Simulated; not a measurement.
# TiAu (Pmma): from the listed cell to zero pressure, part 2 of 2

Where does the pressure of TiAu (Pmma) vanish?

DFT r²SCAN, scalar-relativistic, plane waves, PAW. Earlier steps stand in the parts before.

## Step 3: Another level, run 2

The input, input.yaml:

```yaml
crystal:
  lattice:
    - [4.6397624321, 0.0, 0.0]
    - [0.0, 2.9692231185, 0.0]
    - [0.0, 0.0, 4.9584531781]
  atoms:
    - { symbol: Ti, position: [0.25, 0.0, 0.8120510061], spin: 1.0 }
    - { symbol: Ti, position: [0.75, 0.0, 0.1879489939], spin: 1.0 }
    - { symbol: Au, position: [0.25, 0.5, 0.3180157029] }
    - { symbol: Au, position: [0.75, 0.5, 0.6819842971] }
basis:
  ecutwfc: 500
  ecutrho_ratio: 4
kpoints:
  mp_grid: { grid: [8, 14, 8] }
hamiltonian:
  xc: r2scan
scf:
  occupations: { method: gaussian, width: 0.05 }
output:
  forces: true
  stress: true
  eigenvalues: true
  populations: true
magnetization:
  spin_polarized: true
relax:
  f_tol: 0.02
  max_steps: 40
  cell: { stress_tol: 0.2, fix: [volume] }
```

Command:

```
$ dft run input.yaml --threads 4 --pin off --max-ram 10240MiB --backend cpu --events-out ev --progress --plain --runs-dir out
```

What it wrote:

```text
Warning: RAYON_NUM_THREADS=4 ignored (pool sized by the plan → 4); use --threads N
Engine: dft, x86_64-unknown-linux-gnu
Pseudopotentials: kind: paw
Pseudopotential: Ti, paw, valence charge 12, recommended cutoff 500 eV (meta_gga), Ti.paw
Pseudopotential: Au, paw, valence charge 19, recommended cutoff 500 eV (meta_gga), Au.paw
Functional definition: r2SCAN
  parameter k0 = 0.174
  parameter k1 = 0.065
  parameter a1 = 4.9479
  exchange = r2scan_x(k0 = k0, k1 = k1, a1 = a1)
  correlation = r2scan_c
Crystal: 4 atoms, lattice volume = 68.310 Å³
Basis set: ecut = 500 eV, 1737 PW (Γ), exchange–correlation on 144×96×160 points (64 copies of the dense FFT grid, shifted against one another)
Bands: 39, of which v1, the nominal top of the filled ones, is band 31 counted from 1 (30 counted from 0)
Symmetry: 8 space group operations
Space group: Pmma (ITA 51), of the structure as read, at distance tolerance 4.1e-5 Å
Magnetic group: BNS 51.289 (UNI 387), of the structure as read, at distance tolerance 4.1e-5 Å
k-points: 200 of 896
Non-local potential: Ti, projectors of the file, l = 0: 3, l = 1: 2, l = 2: 3, l = 3: 1
Non-local potential: Au, projectors of the file, l = 0: 3, l = 1: 2, l = 2: 2, l = 3: 1
PAW form: soft (Blöchl's): semilocal exchange-correlation on the pseudo side does not see the compensation charge
PAW frozen core: Ti, regenerated for the run's functional (the file was generated under x = pbe(κ = 0.804, μ = 0.2195149727645171), c = pbe(β = 0.06672455060314922))
PAW frozen core: Au, regenerated for the run's functional (the file was generated under x = pbe(κ = 0.804, μ = 0.2195149727645171), c = pbe(β = 0.06672455060314922))
PAW one-centre angular grid: Ti, 590 points (default); XC on 160 Gauss nodes
PAW one-centre angular grid: Au, 590 points (default); XC on 160 Gauss nodes
Initial density: superposition of atomic densities (chi_scale 0.1, normalization cell, long waves kept (reshape's long-wave potential 0.01 eV rms))
Starting moments: Σ|m| = 2 μB on 2 of 4 sites
Initial wavefunctions: pseudopotential atomic-orbital guess
Functional: x = r2scan, c = r2scan; τ floored in thin density (d = 2e-4 eV/Å³)
SCF iter   1: F=—  HF=-31344.857596 eV  |F-HF|=—  |Δ(HF+E_count)|=         —  Δρ=1.23e-1 (↑1.23e-1 ↓1.22e-1)  dr2=7.91e1  dr2_τ=6.75e-1  dr2_m=4.49e-2  M=1.420 μB ∫|m|=1.836 μB  β_m=1.00  ethr=3.10e-3  ⟨swp⟩=4.2  Hψ=47587  notcnv=0
Mixer restart at iter 1: flushing history
preconditioner: auto → Kerker (q_TF=auto, 2.685 Å⁻¹)  [metal: Δε(μ)=0.002 eV  Ē_g=5.087 eV  σ=0.050 eV  W_gap=0.02  n_scr=20 (ndim 8)  ℏωp=24.6 eV  f_vac=0.000  D(μ)=3.87/eV (n_scr^D=38)]
spin=Collinear: Kerker preconditioning applied to the charge; magnetization (m = ρ↑ − ρ↓) channel mixes plain (no charge-response kernel on spin).
SCF iter   2: F=—  HF=-31339.148067 eV  |F-HF|=—  |Δ(HF+E_count)|=    5.71e0  Δρ=5.33e-2 (↑4.87e-2 ↓5.33e-2)  dr2=1.57e1  dr2_τ=1.89e-1  dr2_m=3.39e-2  M=1.828 μB ∫|m|=1.934 μB  β_m=0.30  ethr=3.10e-3  ⟨swp⟩=3.0  Hψ=35779  notcnv=0  defer=627  κ⁻¹=1.0e0(r=1)
SCF iter   3: F=—  HF=-31337.473066 eV  |F-HF|=—  |Δ(HF+E_count)|=    1.68e0  Δρ=1.99e-2 (↑1.89e-2 ↓1.99e-2)  dr2=1.59e0  dr2_τ=4.70e-3  dr2_m=4.11e-2  M=1.996 μB ∫|m|=2.109 μB  β_m=0.58  ethr=3.10e-3  ⟨swp⟩=2.8  Hψ=28476  notcnv=0  defer=650  κ⁻¹=2.7e-2(r=2)
SCF iter   4: F=—  HF=-31337.420585 eV  |F-HF|=—  |Δ(HF+E_count)|=   5.25e-2  Δρ=1.44e-2 (↑1.44e-2 ↓1.33e-2)  dr2=5.94e-1  dr2_τ=4.23e-3  dr2_m=9.15e-3  M=2.073 μB ∫|m|=2.182 μB  β_m=1.00  ethr=2.56e-3  ⟨swp⟩=2.0  Hψ=21273  notcnv=0  defer=659  κ⁻¹=2.2e-3(r=3)
SCF iter   5: F=—  HF=-31337.662447 eV  |F-HF|=—  |Δ(HF+E_count)|=   2.42e-1  Δρ=5.73e-3 (↑5.16e-3 ↓5.73e-3)  dr2=1.01e-1  dr2_τ=1.18e-3  dr2_m=5.69e-4  M=2.138 μB ∫|m|=2.240 μB  β_m=1.00  ethr=9.59e-4  ⟨swp⟩=2.5  Hψ=31329  notcnv=0  defer=659  κ⁻¹=2.9e-4(r=4)
SCF iter   6: F=—  HF=-31337.655789 eV  |F-HF|=—  |Δ(HF+E_count)|=         —  Δρ=3.42e-3 (↑3.27e-3 ↓3.42e-3)  dr2=2.17e-2  dr2_τ=2.97e-4  dr2_m=6.17e-5  M=2.119 μB ∫|m|=2.221 μB  β_m=1.00  ethr=1.63e-4  ⟨swp⟩=2.1  Hψ=25340  notcnv=0  defer=662
Mixer restart at iter 6: flushing history
SCF iter   7: F=—  HF=-31337.657018 eV  |F-HF|=—  |Δ(HF+E_count)|=   1.23e-3  Δρ=2.53e-3 (↑2.48e-3 ↓2.53e-3)  dr2=1.45e-2  dr2_τ=1.76e-4  dr2_m=1.17e-5  M=2.115 μB ∫|m|=2.218 μB  β_m=1.00  ethr=3.50e-5  ⟨swp⟩=2.0  Hψ=20361  notcnv=0  defer=665  κ⁻¹=1.0e0(r=1)
SCF iter   8: F=—  HF=-31337.661048 eV  |F-HF|=—  |Δ(HF+E_count)|=   4.03e-3  Δρ=7.67e-4 (↑7.67e-4 ↓6.48e-4)  dr2=3.23e-3  dr2_τ=1.32e-5  dr2_m=1.33e-5  M=2.111 μB ∫|m|=2.216 μB  β_m=1.00  ethr=2.34e-5  ⟨swp⟩=2.0  Hψ=30535  notcnv=0  defer=665  κ⁻¹=4.6e-3(r=2)
SCF iter   9: F=—  HF=-31337.660686 eV  |F-HF|=—  |Δ(HF+E_count)|=   3.62e-4  Δρ=4.77e-4 (↑4.69e-4 ↓4.77e-4)  dr2=1.81e-3  dr2_τ=3.79e-6  dr2_m=5.42e-6  M=2.121 μB ∫|m|=2.225 μB  β_m=1.00  ethr=5.21e-6  ⟨swp⟩=2.4  Hψ=21961  notcnv=0  defer=665  κ⁻¹=3.3e-3(r=3)
SCF iter  10: F=—  HF=-31337.660557 eV  |F-HF|=—  |Δ(HF+E_count)|=   1.29e-4  Δρ=3.24e-4 (↑2.41e-4 ↓3.24e-4)  dr2=3.96e-4  dr2_τ=2.30e-6  dr2_m=6.81e-6  M=2.129 μB ∫|m|=2.232 μB  β_m=1.00  ethr=2.93e-6  ⟨swp⟩=2.5  Hψ=26306  notcnv=0  defer=665  κ⁻¹=3.3e-3(r=4)
SCF iter  11: F=—  HF=-31337.660457 eV  |F-HF|=—  |Δ(HF+E_count)|=   1.00e-4  Δρ=1.67e-4 (↑1.67e-4 ↓1.46e-4)  dr2=3.84e-5  dr2_τ=1.34e-6  dr2_m=4.94e-6  M=2.124 μB ∫|m|=2.226 μB  β_m=1.00  ethr=6.38e-7  ⟨swp⟩=2.0  Hψ=23210  notcnv=0  defer=665  κ⁻¹=1.1e-3(r=5)
SCF iter  12: F=—  HF=-31337.660524 eV  |F-HF|=—  |Δ(HF+E_count)|=   6.68e-5  Δρ=1.14e-4 (↑1.14e-4 ↓9.61e-5)  dr2=2.39e-5  dr2_τ=4.07e-7  dr2_m=3.38e-7  M=2.122 μB ∫|m|=2.225 μB  β_m=1.00  ethr=6.20e-8  ⟨swp⟩=2.4  Hψ=22812  notcnv=0  defer=665  κ⁻¹=1.5e-4(r=6)
SCF iter  13: F=—  HF=-31337.660593 eV  |F-HF|=—  |Δ(HF+E_count)|=   6.97e-5  Δρ=4.43e-5 (↑4.43e-5 ↓3.01e-5)  dr2=1.87e-6  dr2_τ=7.83e-8  dr2_m=1.50e-7  M=2.120 μB ∫|m|=2.223 μB  β_m=1.00  ethr=3.86e-8  ⟨swp⟩=2.0  Hψ=21654  notcnv=0  defer=665  κ⁻¹=3.6e-5(r=7)
SCF iter  14: F=—  HF=-31337.660599 eV  |F-HF|=—  |Δ(HF+E_count)|=   5.52e-6  Δρ=2.12e-5 (↑2.12e-5 ↓1.79e-5)  dr2=6.66e-7  dr2_τ=8.42e-9  dr2_m=1.77e-8  M=2.119 μB ∫|m|=2.222 μB  β_m=1.00  ethr=3.01e-9  ⟨swp⟩=2.1  Hψ=27439  notcnv=0  defer=664  κ⁻¹=1.1e-5(r=8)
SCF iter  15: F=—  HF=-31337.660600 eV  |F-HF|=—  |Δ(HF+E_count)|=   7.75e-7  Δρ=1.28e-5 (↑1.03e-5 ↓1.28e-5)  dr2=2.54e-7  dr2_τ=2.56e-9  dr2_m=7.42e-9  M=2.119 μB ∫|m|=2.222 μB  β_m=1.00  ethr=1.07e-9  ⟨swp⟩=2.0  Hψ=23342  notcnv=0  defer=664  κ⁻¹=2.2e-6(r=8)
SCF iter  16: F=—  HF=-31337.660600 eV  |F-HF|=—  |Δ(HF+E_count)|=   5.46e-7  Δρ=5.65e-6 (↑5.65e-6 ↓4.31e-6)  dr2=3.01e-8  dr2_τ=1.09e-9  dr2_m=5.32e-9  M=2.119 μB ∫|m|=2.222 μB  β_m=1.00  ethr=1.61e-10  ⟨swp⟩=10.1  Hψ=65288  notcnv=0  κ⁻¹=1.1e-5(r=8)
SCF iter  17: F=—  HF=-31337.660600 eV  |F-HF|=—  |Δ(HF+E_count)|=   6.52e-8  Δρ=3.51e-6 (↑3.51e-6 ↓2.90e-6)  dr2=1.48e-8  dr2_τ=5.90e-10  dr2_m=8.10e-10  M=2.119 μB ∫|m|=2.222 μB  β_m=1.00  ethr=4.85e-11  ⟨swp⟩=2.0  Hψ=23664  notcnv=0  κ⁻¹=2.6e-6(r=8)
SCF iter  18: F=-31337.660600 eV  HF=-31337.660600 eV  |F-HF|=2.07e-9  |Δ(HF+E_count)|=   4.16e-8  Δρ=1.62e-6 (↑1.59e-6 ↓1.62e-6)  dr2=6.88e-9  dr2_τ=1.12e-10  dr2_m=8.27e-11  M=2.119 μB ∫|m|=2.222 μB  ethr=2.38e-11  ⟨swp⟩=1.5  Hψ=44734  notcnv=0
SCF 1 converged in 18 iterations: F = -31337.660600 eV  dr2 = 6.88e-9
relax step   1: F+E_penalty+E_count = -31337.66060020 eV  Δ(F+E_penalty+E_count) = +0.000e0 eV  max|allowed force component| = 1.893e-1 eV/Å  Δτ_max = 0.0000 Å  P = -1.872 GPa  Ω = 68.310 Å³  fix = [volume]  reactions: volume -1.872 GPa  (18 SCF iters, dr2 threshold 1.00e-7 eV, accepted)
[... 22 lines left out ...]
relax step   2: F+E_penalty+E_count = -31337.64902166 eV  Δ(F+E_penalty+E_count) = +1.158e-2 eV  max|allowed force component| = 3.825e-1 eV/Å  Δτ_max = 0.0748 Å  P = -1.530 GPa  Ω = 68.310 Å³  fix = [volume]  (13 SCF iters, dr2 threshold 4.00e-7 eV, rejected (line search))
[... 24 lines left out ...]
relax step   3: F+E_penalty+E_count = -31337.67476125 eV  Δ(F+E_penalty+E_count) = -1.416e-2 eV  max|allowed force component| = 1.023e-2 eV/Å  Δτ_max = 0.0320 Å  P = -1.863 GPa  Ω = 68.310 Å³  energy of the carried Pulay correction = +1.538e-17 eV  fix = [volume]  reactions: volume -1.863 GPa  (18 SCF iters, accepted)
[... 12 lines left out ...]
relax step   4: F+E_penalty+E_count = -31337.67476765 eV  Δ(F+E_penalty+E_count) = -6.395e-6 eV  max|allowed force component| = 1.026e-2 eV/Å  Δτ_max = 0.0000 Å  P = -1.863 GPa  Ω = 68.310 Å³  fix = [volume]  reactions: volume -1.863 GPa  stress off target by 1.64e-1 GPa on what of the cell is left free  SCF on the basis re-selected at this cell (its energy is not comparable with the rows above)  (7 SCF iters)
basis re-selected at this cell: Δ(F+E_penalty+E_count) = -6.395e-6 eV, ΔP = +0.000 GPa vs the last step (what re-selecting the basis moved, of the pressure what is left beyond the Pulay correction that the steps carried, after the strain that the cell walked since its last selection, with what the two solves' SCF thresholds leave and, on support functions, any second-order correction that the steps lacked; it is no measure of the basis error at this ecutwfc). This SCF's stress stands 1.64e-1 GPa from its target on what of the cell is left free (relax.cell.stress_tol is 2.00e-1 GPa) and its largest allowed force component is 1.03e-2 eV/Å (relax.f_tol is 2.00e-2 eV/Å): within both
SCF converged after 7 iterations
Stability not checked: this state was not tested for a lower state beside it, because the mixer in use, unlike msr1, does not test its closes by its own steps (another_mixer; see scf.mixing.algorithm and scf.lower_state_search)
Magnetization: 2.2058 μB (32.1029 up, 29.8971 down)
Absolute magnetization: 2.3000 μB (∫|ρ↑−ρ↓|, with the PAW one-centre terms)
Spin contamination: 0.0542 ħ² per cell (⟨S²⟩ above its minimum at these occupations)
Per-site moments (μB) at R_I (Å): [(0.8880376065699824, 1.1718550825873255), (0.8880376065699819, 1.1718550825873255), (0.03581744812923545, 1.1718550825873255), (0.03581744812923545, 1.1718550825873255)]
Free energy (F): -31337.674768 eV
Harris-Foulkes:  -31337.674768 eV  (|F-HF|=1.75e-9)
Internal energy: -31337.670841 eV  (E = F + TS)
E sigma→0 (E₀):  -31337.672804 eV
Entropy (-TS):   -0.003927 eV (-0.982 meV/atom)
Fermi energy:    17.270067 eV
--- Per-component energies (eV) ---
  E_band       = -853.357885
  E_kinetic    = 1752.386186
  E_local      = -5361.191274  (includes V_loc(G=0)·N_el)
  E_nonlocal   = 160.045821
  E_hartree    = 2261.958447
  E_xc         = -624.981513
  E_vxc        = -885.141221  (∫ρ·V_xc dr)
  E_paw        = -21571.749980  (= ΣΔE_a)
  E_vpaw       = -1105.011104  (= ΣTr[D̂ρ^β])
  E_aug_tail   = 0.001648  (compensation charges beyond the density's cutoff)
  E_vtau       = 61.635260  (kinetic-family band-sum trace: ∫τ·v_τ [+ j·A + Jᵃ·Aᵃ] dr)
  E_ewald      = -7953.280615
  E_core_change = -0.859562  (= ΣΔE_core)
  E_smearing   = -0.003927  (= −TS)
  E_closure    = -0.000000  (closes the sum)
  Σ components = -31337.674768   (vs F -31337.674768, Δ=0.00e0)
--- Forces (eV/Å), atoms counted from 1 ---
  atom   1  Ti     0.00000000     0.00000000     0.00648598
  atom   2  Ti    -0.00000000    -0.00000000    -0.00648598
  atom   3  Au    -0.00000000     0.00000000     0.01026264
  atom   4  Au     0.00000000    -0.00000000    -0.01026264
  max |Σ_I F_I| component: 0.00e0 eV/Å
--- Stress (GPa, compression-positive) ---
       -2.026307      -0.000000       0.000000
       -0.000000      -1.699509      -0.000000
        0.000000      -0.000000      -1.862444
  P = ⅓ Tr σ = -1.8628 GPa (-18.628 kbar)
--- Band table (eV; the first three rows and the last of 400) ---
  k-point 0 ↑: bands = ["-91.1106", "-91.1064", "-42.6596", "-42.6166", "-41.9736", "-41.9475", "-41.9088", "-41.9004", "-41.8566", "-41.8467", "-17.9778", "-17.9084", "-17.7803", "-17.7530", "-17.7075", "-17.6766", "8.1359", "10.5644", "10.6178", "10.7714", "10.8838", "12.4833", "12.6651", "12.6681", "13.1270", "13.2814", "13.3305", "14.4453", "15.9047", "16.2605", "16.6032", "16.6264", "16.8843", "18.5559", "19.2928", "19.3312", "19.5819", "19.8499", "20.1635"]
[... 3 lines left out ...]
--- Relaxed structure (3 steps of the walk, 2 accepted, 1 SCFs on fresh bases) ---
  F+E_penalty+E_count = -31337.67476765 eV   max|allowed force component| = 1.026e-2 eV/Å   (the final SCF, on the basis selected at the relaxed cell)
  cell:  # Å, volume = 68.3101 Å³
    - [4.623369508066124, 0.0, 0.0]
    - [0.0, 2.989901280157794, 0.0]
    - [0.0, 0.0, 4.941619937071566]
  atoms:
    - { symbol: Ti, position: [0.25, 0.0, 0.8185044467190774] }
    - { symbol: Ti, position: [0.7500000000000001, 0.0, 0.18149555328092287] }
    - { symbol: Au, position: [0.25, 0.5000000000000001, 0.32339881534273185] }
    - { symbol: Au, position: [0.7500000000000001, 0.5000000000000001, 0.6766011846572683] }
--- Löwdin populations: 4 sites ---
  site symbol       q [e]    m [muB]
     0     Ti     11.8109     1.0805
     1     Ti     11.8109     1.0805
     2     Au     18.7663     0.0134
     3     Au     18.7663     0.0134
  spilling = 0.013638 (of n_electrons = 62.000000)
```

Wall time 3.9 min (4 threads of Intel Xeon at 2.70GHz, shared host); peak memory 1.4 GiB.

How the relaxation went:

```
step  energy from step 1 (meV/atom)  largest force component (eV/Å)  pressure (GPa)  volume (Å³/atom)
   1                            0.0                           0.189           -1.87            17.078
   2                            2.9                           0.383           -1.53            17.078
   3                           -3.5                           0.010           -1.86            17.078
   4                           -3.5                           0.010           -1.86            17.078
```

Step 1 is the start. Step 2 was tried and not accepted. Step 4 repeats the geometry before it on a plane-wave basis chosen anew for the final cell, which leaves the energy as it was.

Result: volume 17.078 Å³/atom, pressure -1.86 GPa, a metal on this mesh, moments in the atoms' spheres Ti 0.89 μB.

## Step 4: Next volume, run 3

The input, input.yaml:

```yaml
crystal:
  lattice:
    - [4.6041515184, 0.0, 0.0]
    - [0.0, 2.9774731383, 0.0]
    - [0.0, 0.0, 4.9210790738]
  atoms:
    - { symbol: Ti, position: [0.25, 0.0, 0.8185044467], spin: 0.98 }
    - { symbol: Ti, position: [0.75, 0.0, 0.1814955533], spin: 0.98 }
    - { symbol: Au, position: [0.25, 0.5, 0.3233988153] }
    - { symbol: Au, position: [0.75, 0.5, 0.6766011847] }
basis:
  ecutwfc: 500
  ecutrho_ratio: 4
kpoints:
  mp_grid: { grid: [8, 14, 8] }
hamiltonian:
  xc: r2scan
scf:
  occupations: { method: gaussian, width: 0.05 }
output:
  forces: true
  stress: true
  eigenvalues: true
  populations: true
magnetization:
  spin_polarized: true
relax:
  f_tol: 0.01
  max_steps: 40
  cell: { stress_tol: 0.1, fix: [volume] }
```

Command:

```
$ dft run input.yaml --threads 4 --pin off --max-ram 10240MiB --backend cpu --events-out ev --progress --plain --runs-dir out
```

What it wrote (excerpt; [...] marks lines left out):

```text
Warning: RAYON_NUM_THREADS=4 ignored (pool sized by the plan → 4); use --threads N
[...]
[... 4 set-up lines as earlier in the session ...]
[...]
Crystal: 4 atoms, lattice volume = 67.462 Å³
Basis set: ecut = 500 eV, 1727 PW (Γ), exchange–correlation on 144×96×144 points (64 copies of the dense FFT grid, shifted against one another)
Bands: 39, of which v1, the nominal top of the filled ones, is band 31 counted from 1 (30 counted from 0)
[... 2 set-up lines as earlier in the session ...]
Magnetic group: BNS 51.289 (UNI 387), of the structure as read, at distance tolerance 4.1e-5 Å
k-points: 200 of 896
[...]
Starting moments: Σ|m| = 1.96 μB on 2 of 4 sites
[...]
        0.000000      -0.000000      -0.112203
  P = ⅓ Tr σ = -0.0997 GPa (-0.997 kbar)
--- Band table (eV; the first three rows and the last of 400) ---
[...]
--- Relaxed structure (3 steps of the walk, 3 accepted, 1 SCFs on fresh bases) ---
  F+E_penalty+E_count = -31337.68006899 eV   max|allowed force component| = 3.798e-3 eV/Å   (the final SCF, on the basis selected at the relaxed cell)
  cell:  # Å, volume = 67.4618 Å³
    - [4.600717707015607, 0.0, 0.0]
    - [0.0, 2.975889324127206, 0.0]
    - [0.0, 0.0, 4.927373020393857]
  atoms:
    - { symbol: Ti, position: [0.25, 0.0, 0.8191546479165647] }
    - { symbol: Ti, position: [0.7500000000000001, 0.0, 0.18084535208343525] }
    - { symbol: Au, position: [0.25, 0.49999999999999994, 0.32375446824750836] }
    - { symbol: Au, position: [0.7500000000000001, 0.49999999999999994, 0.6762455317524916] }
--- Löwdin populations: 4 sites ---
  site symbol       q [e]    m [muB]
     0     Ti     11.8204     1.0642
     1     Ti     11.8204     1.0642
     2     Au     18.7567     0.0139
     3     Au     18.7567     0.0139
  spilling = 0.013643 (of n_electrons = 62.000000)
```

Wall time 3 min (4 threads of Intel Xeon at 2.70GHz, shared host); peak memory 1.3 GiB.

How the relaxation went:

| step | energy from step 1 (meV/atom) | largest force component (eV/Å) | pressure (GPa) | volume (Å³/atom) |
| --- | --- | --- | --- | --- |
| 1 | 0.0 | 0.011 | -0.08 | 16.865 |
| 2 | 0.0 | 0.015 | -0.09 | 16.865 |
| 3 | 0.0 | 0.004 | -0.10 | 16.865 |
| 4 | 0.0 | 0.004 | -0.10 | 16.865 |

Step 1 is the start. Step 4 repeats the geometry before it on a plane-wave basis chosen anew for the final cell, which leaves the energy as it was. The run keeps the 8 symmetry operations that it found, so it can't reach a distortion that breaks them.

Read off: volume 16.865 Å³/atom, pressure -0.10 GPa, a metal on this mesh, moments in the atoms' spheres Ti 0.87 μB.

## Step 5: The runs together

| run | functional | volume (Å³/atom) | pressure (GPa) | energy from the first of its functional (meV/atom) | k mesh |
| --- | --- | --- | --- | --- | --- |
| 1 | PBE | 17.078 | -0.02 | 0.0 | 4×6×4 |
| 2 | r2SCAN | 17.078 | -1.86 | 0.0 | 8×14×8 |
| 3 | r2SCAN | 16.865 | -0.10 | -1.4 | 8×14×8 |

The functional changes along the chain: a cheaper one finds the volume first.

## Step 6: Summary of results

The summary covers parts 1 to 2.

```
              quantity                                                                      value
                volume                                                             16.865 Å³/atom
              pressure                                                                  -0.10 GPa
     conventional cell  a = 4.601 Å, b = 2.976 Å, c = 4.927 Å, α = 90.00°, β = 90.00°, γ = 90.00°
       gap on the mesh                                                               none (metal)
moments in the spheres                                                                 Ti 0.87 μB
```

**Reading.** The volume stayed at 16.87 Å³/atom (-0.0 %), where 0.10 GPa is left. Only the order of the starting moments is followed; others weren't tried in this session. Spin–orbit coupling is left out, though the cell holds Au; in elements this heavy it can shift levels and gaps by tenths of an eV.
